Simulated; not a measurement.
# C2H2ClGe radical: single points with varied inputs

How do the results and run time of C2H2ClGe radical respond when the settings are drawn wide?

The runs use an electronic-structure code, Gaussian basis; the settings change from run to run.

## 1. The molecule

An earlier PBE0-D4 in a triple-zeta def2 set relaxation fixed the geometry.

6 atoms, charge 0, spin multiplicity 2.

Atoms are counted from 1 here; the program's logs count them from 0.

Bond lengths: C1–C2 1.211 Å, C2–Ge3 1.897 Å, Ge3–Cl4 2.146 Å, Ge3–H5 1.529 Å, Ge3–H6 1.529 Å. Angles: C1–C2–Ge3 178.1°, C2–Ge3–Cl4 107.6°, C2–Ge3–H5 109.7°, C2–Ge3–H6 109.7°, Cl4–Ge3–H5 107.8°, Cl4–Ge3–H6 107.8°, H5–Ge3–H6 114.0°.

As a file:

```xyz
6

C     0.7046   -2.2307    1.0523
C     0.4034   -1.1659    0.5607
Ge   -0.0125    0.5250   -0.1909
Cl   -1.9550    0.3747   -1.0895
H     0.9904    0.8574   -1.2956
H    -0.0888    1.5755    0.9169
```

## 2. PBE/def2-SVP

in.yaml

```yaml
crystal:
  periodic: [false, false, false]
  atoms:
    - {symbol: C, position_ang: [0.704602, -2.230657, 1.052315]}
    - {symbol: C, position_ang: [0.403414, -1.165889, 0.560656]}
    - {symbol: Ge, position_ang: [-0.012462, 0.525018, -0.190877]}
    - {symbol: Cl, position_ang: [-1.955038, 0.374722, -1.089535]}
    - {symbol: H, position_ang: [0.990382, 0.857407, -1.295569]}
    - {symbol: H, position_ang: [-0.088798, 1.575499, 0.916910]}
basis:
  gaussian: {orbitals: def2-SVP}
magnetization: {spin_polarized: true, initial_magnetization: 1}
hamiltonian: {xc: {name: PBE}}
```

Command:

```sh
> dft run in.yaml --threads 4 --pin off --events-out ev --progress --plain --max-ram 10444MiB
```

Log:

```text
Functional definition: PBE
  name "PBE"
  cite "Perdew, Burke & Ernzerhof, Phys. Rev. Lett. 77, 3865 (1996) doi:10.1103/PhysRevLett.77.3865"
  parent pbe
  parameter kappa = 0.804
  parameter beta = 0.06672455060314922
  exchange = pbe_x(kappa = kappa, mu = beta*pi^2/3)
  correlation = pbe_c(beta = beta)
978 factors; their error is unknown
mean field evaluation 1: about -71097.3442 eV, gradient 4.4e1 eV
mean field evaluation 2: about -70878.3035 eV, gradient 1.4e2 eV
mean field evaluation 4: about -71113.0586 eV, gradient 1.3e1 eV
mean field evaluation 8: about -71114.1270 eV, gradient 1.2e0 eV
mean field evaluation 16: about -71114.0827 eV, gradient 1.7e-3 eV
mean field evaluation 32: about -71113.9206 eV, gradient 9.3e-1 eV
mean field -71114.08270539 eV, -2613.3943365666 hartree, gradient 1.6e-5 eV, S^2 0.770822; 8 other end points of the search recorded, 0 dependent functions left out
reference -71114.08273590 eV, -2613.3943376877 hartree; 32, 31 occupied and 56, 57 virtual orbitals, 978 factors
Total energy: -71114.08273590 eV, -2613.3943376877 hartree
```

Wall time 3.1 s (4 threads of Arm Neoverse V1, shared host).

⟨S²⟩ 0.771.

## 3. PBE0/def2-SVP

Options: a point charge of 2.00 e beside it, D4 dispersion, high accuracy.

in.yaml, as its differences from that of step 2:

```diff
@@ -10,4 +10,6 @@
 basis:
-  gaussian: {orbitals: def2-SVP}
+  gaussian: {orbitals: def2-SVP, point_charges: [{charge: 2.00, position_ang: [4.543, 0.526, -0.987]}]}
 magnetization: {spin_polarized: true, initial_magnetization: 1}
-hamiltonian: {xc: {name: PBE}}
+hamiltonian: {xc: {name: PBE0}, dispersion: d4}
+accuracy: high
+output: {forces: true}
```

Same command.

Log:

```text
Functional definition: PBE0
  name "PBE0"
  cite "Adamo & Barone, J. Chem. Phys. 110, 6158 (1999) doi:10.1063/1.478522"
  cite "Perdew, Burke & Ernzerhof, Phys. Rev. Lett. 77, 3865 (1996) doi:10.1103/PhysRevLett.77.3865"
  parent pbe
  parameter a = 0.25
  parameter kappa = 0.804
  parameter beta = 0.06672455060314922
  exchange = (1 - a)*pbe_x(kappa = kappa, mu = beta*pi^2/3) + a*exact_x
  correlation = pbe_c(beta = beta)
1790 factors; integrals over basis functions are off by at most 4.3e-9 eV
mean field evaluation 1: about -71102.8175 eV, gradient 3.9e1 eV
mean field evaluation 2: about -70944.9278 eV, gradient 1.2e2 eV
mean field evaluation 4: about -71114.3259 eV, gradient 1.9e1 eV
mean field evaluation 8: about -71116.6679 eV, gradient 9.9e-1 eV
mean field evaluation 16: about -71116.8914 eV, gradient 3.6e-2 eV
mean field evaluation 32: about -71116.8915 eV, gradient 1.8e-5 eV
mean field -71116.89147209 eV, -2613.4975568390 hartree, gradient 9.4e-8 eV, S^2 0.786986; 4 other end points of the search recorded, 0 dependent functions left out
the calculation of the forces begins
reference -71116.89147436 eV, -2613.4975569225 hartree; 32, 31 occupied and 56, 57 virtual orbitals, 1790 factors
Total energy: -71117.01485396 eV, -2613.5020910390 hartree
Atom 0 at     0.704602    -2.230657     1.052315 Å, force     0.288086    -1.161067     0.537425 eV/Å
Atom 1 at     0.403414    -1.165889     0.560656 Å, force     0.169706     1.257708    -0.665328 eV/Å
Atom 2 at    -0.012462     0.525018    -0.190877 Å, force    -1.650622    -0.185168     0.374340 eV/Å
Atom 3 at    -1.955038     0.374722    -1.089535 Å, force     0.445499     0.039238     0.027096 eV/Å
Atom 4 at     0.990382     0.857407    -1.295569 Å, force     0.693356     0.058730    -0.211518 eV/Å
Atom 5 at    -0.088798     1.575499     0.916910 Å, force     0.264081     0.058351    -0.047020 eV/Å
Dipole moment:    -0.245539     0.047781     0.213156 e Å
```

Wall time 8.5 s (4 threads of Arm Neoverse V1, shared host); peak memory 0.45 GiB.

Largest force 1.703 eV/Å, dipole 1.58 D, ⟨S²⟩ 0.787.

## 4. RPA/6-31G*

in.yaml, as its differences from that of step 3:

```diff
@@ -10,6 +10,5 @@
 basis:
-  gaussian: {orbitals: def2-SVP, point_charges: [{charge: 2.00, position_ang: [4.543, 0.526, -0.987]}]}
+  gaussian: {orbitals: "6-31G*"}
 magnetization: {spin_polarized: true, initial_magnetization: 1}
-hamiltonian: {xc: {name: PBE0}, dispersion: d4}
-accuracy: high
-output: {forces: true}
+hamiltonian: {xc: {name: r2SCAN}}
+correlation: {method: rpa}
```

Same command.

Log:

```text
Functional definition: r2SCAN
  name "r2SCAN"
  cite "Furness, Kaplan, Ning, Perdew & Sun, J. Phys. Chem. Lett. 11, 8208 (2020) doi:10.1021/acs.jpclett.0c02405"
  cite "Furness, Kaplan, Ning, Perdew & Sun, J. Phys. Chem. Lett. 11, 9248 (2020) doi:10.1021/acs.jpclett.0c03077"
  parent r2scan
  parameter k0 = 0.174
  parameter k1 = 0.065
  parameter a1 = 4.9479
  exchange = r2scan_x(k0 = k0, k1 = k1, a1 = a1)
  correlation = r2scan_c
826 factors; integrals over basis functions are off by at most 4.5e-4 eV
mean field evaluation 1: about -71119.0273 eV, gradient 3.9e1 eV
mean field evaluation 2: about -71119.0324 eV, gradient 3.9e1 eV
mean field evaluation 4: about -71130.3634 eV, gradient 1.8e1 eV
mean field evaluation 8: about -71132.6977 eV, gradient 1.3e0 eV
mean field evaluation 16: about -71132.7127 eV, gradient 2.2e-3 eV
mean field evaluation 32: about -71131.8600 eV, gradient 9.0e0 eV
mean field evaluation 64: about -71128.5126 eV, gradient 3.0e1 eV
mean field -71132.71270910 eV, -2614.0789765750 hartree, gradient 8.9e-6 eV, S^2 0.799523; 5 other end points of the search recorded, 0 dependent functions left out
16 core orbitals not correlated: weight in the atoms' cores, before any rotation towards them, 1.000 or more for the frozen orbitals, at most 0.000 for the correlated occupied ones
reference -71057.35750214 eV, -2611.3097237970 hartree; 16, 15 occupied and 56, 57 virtual orbitals, 826 factors
Total energy: -71081.12640623 eV, -2612.1832149109 hartree
```

It took 9.5 s on 4 threads of Arm Neoverse V1, shared host.

⟨S²⟩ 0.800.

## 5. PBEsol/pcseg-2

This run has atoms shaken by 0.03 Å, a point charge of -1.00 e beside it.

in.yaml

```yaml
crystal:
  periodic: [false, false, false]
  atoms:
    - {symbol: C, position_ang: [0.681264, -2.205970, 1.069024]}
    - {symbol: C, position_ang: [0.370485, -1.213447, 0.547618]}
    - {symbol: Ge, position_ang: [-0.025314, 0.539123, -0.204764]}
    - {symbol: Cl, position_ang: [-1.965197, 0.415731, -1.104103]}
    - {symbol: H, position_ang: [0.940613, 0.839344, -1.307335]}
    - {symbol: H, position_ang: [-0.091351, 1.600890, 0.893719]}
basis:
  gaussian: {orbitals: pcseg-2, point_charges: [{charge: -1.00, position_ang: [3.964, -0.819, 0.046]}]}
magnetization: {spin_polarized: true, initial_magnetization: 1}
hamiltonian: {xc: {name: PBEsol}}
output: {forces: true}
```

Launched as before.

Log:

```text
Functional definition: PBEsol
  name "PBEsol"
  cite "Perdew et al., Phys. Rev. Lett. 100, 136406 (2008) doi:10.1103/PhysRevLett.100.136406"
  cite "Perdew, Burke & Ernzerhof, Phys. Rev. Lett. 77, 3865 (1996) doi:10.1103/PhysRevLett.77.3865"
  parent pbesol
  exchange = pbesol_x
  correlation = pbesol_c
1066 factors; their error is unknown
mean field evaluation 1: about -71040.8628 eV, gradient 5.3e1 eV
mean field evaluation 2: about -70758.5357 eV, gradient 1.7e2 eV
mean field evaluation 4: about -71060.0536 eV, gradient 1.5e1 eV
mean field evaluation 8: about -71061.1808 eV, gradient 4.5e-1 eV
mean field evaluation 16: about -71061.1386 eV, gradient 5.0e-3 eV
mean field evaluation 32: about -71058.7521 eV, gradient 1.5e1 eV
mean field -71061.13858482 eV, -2611.4486760226 hartree, gradient 2.0e-5 eV, S^2 0.766952; 6 other end points of the search recorded, 0 dependent functions left out
the calculation of the forces begins
reference -71061.13863088 eV, -2611.4486777153 hartree; 32, 31 occupied and 133, 134 virtual orbitals, 1066 factors
Total energy: -71061.13863088 eV, -2611.4486777153 hartree
Atom 0 at     0.681264    -2.205970     1.069024 Å, force     1.692965    -5.416437     2.815206 eV/Å
Atom 1 at     0.370485    -1.213447     0.547618 Å, force    -2.009176     6.463675    -3.176134 eV/Å
Atom 2 at    -0.025314     0.539123    -0.204764 Å, force     0.750890    -1.383913     0.926123 eV/Å
Atom 3 at    -1.965197     0.415731    -1.104103 Å, force    -0.585941     0.038029    -0.198598 eV/Å
Atom 4 at     0.940613     0.839344    -1.307335 Å, force     0.397342     0.139354    -0.465286 eV/Å
Atom 5 at    -0.091351     1.600890     0.893719 Å, force    -0.092829     0.062249     0.115478 eV/Å
Dipole moment:     0.687793     0.165820     0.075835 e Å
```

Wall time 5.5 s (4 threads of Arm Neoverse V1, shared host).

Largest force 7.477 eV/Å, dipole 3.42 D, ⟨S²⟩ 0.767.

## 6. B3LYP5/def2-TZVPP

in.yaml

```yaml
crystal:
  periodic: [false, false, false]
  atoms:
    - {symbol: C, position_ang: [0.704602, -2.230657, 1.052315]}
    - {symbol: C, position_ang: [0.403414, -1.165889, 0.560656]}
    - {symbol: Ge, position_ang: [-0.012462, 0.525018, -0.190877]}
    - {symbol: Cl, position_ang: [-1.955038, 0.374722, -1.089535]}
    - {symbol: H, position_ang: [0.990382, 0.857407, -1.295569]}
    - {symbol: H, position_ang: [-0.088798, 1.575499, 0.916910]}
basis:
  gaussian: {orbitals: def2-TZVPP}
magnetization: {spin_polarized: true, initial_magnetization: 1}
hamiltonian: {xc: {name: B3LYP5}}
output: {forces: true}
```

The command is unchanged.

Log:

```text
Functional definition: B3LYP5
  name "B3LYP5"
  cite "Stephens, Devlin, Chabalowski & Frisch, J. Phys. Chem. 98, 11623 (1994) doi:10.1021/j100096a001"
  cite "Becke, Phys. Rev. A 38, 3098 (1988) doi:10.1103/PhysRevA.38.3098"
  cite "Lee, Yang & Parr, Phys. Rev. B 37, 785 (1988) doi:10.1103/PhysRevB.37.785"
  cite "Vosko, Wilk & Nusair, Can. J. Phys. 58, 1200 (1980) doi:10.1139/p80-159"
  parameter a0 = 0.2
  parameter ax = 0.72
  parameter ac = 0.81
  exchange = (1 - a0 - ax)*slater_x + ax*b88_x + a0*exact_x
  correlation = (1 - ac)*vwn5_c + ac*lyp_c
1180 factors; their error is unknown
mean field evaluation 1: about -71123.2142 eV, gradient 4.7e1 eV
mean field evaluation 2: about -70922.6765 eV, gradient 1.3e2 eV
mean field evaluation 4: about -71133.2571 eV, gradient 3.2e1 eV
mean field evaluation 8: about -71138.8163 eV, gradient 1.1e0 eV
mean field evaluation 16: about -71139.2748 eV, gradient 1.9e0 eV
mean field evaluation 32: about -71138.8384 eV, gradient 8.9e0 eV
mean field -71139.54152045 eV, -2614.3299307634 hartree, gradient 2.4e-5 eV, S^2 0.772506; 4 other end points of the search recorded, 0 dependent functions left out
the calculation of the forces begins
reference -71139.54177747 eV, -2614.3299402086 hartree; 32, 31 occupied and 148, 149 virtual orbitals, 1180 factors
Total energy: -71139.54177747 eV, -2614.3299402086 hartree
Atom 0 at     0.704602    -2.230657     1.052315 Å, force     0.035284    -0.080463     0.043361 eV/Å
Atom 1 at     0.403414    -1.165889     0.560656 Å, force     0.026524    -0.118315     0.051404 eV/Å
Atom 2 at    -0.012462     0.525018    -0.190877 Å, force     0.244423     0.182367     0.059944 eV/Å
Atom 3 at    -1.955038     0.374722    -1.089535 Å, force    -0.331821    -0.010276    -0.158543 eV/Å
Atom 4 at     0.990382     0.857407    -1.295569 Å, force     0.017665     0.010162    -0.008247 eV/Å
Atom 5 at    -0.088798     1.575499     0.916910 Å, force     0.007927     0.016525     0.012080 eV/Å
Dipole moment:     0.274497     0.185511     0.073754 e Å
```

It took 12 s on 4 threads of Arm Neoverse V1, shared host; peak memory 0.61 GiB.

Largest force 0.368 eV/Å, dipole 1.63 D, ⟨S²⟩ 0.773.

(Continued in part 2 of 2.)
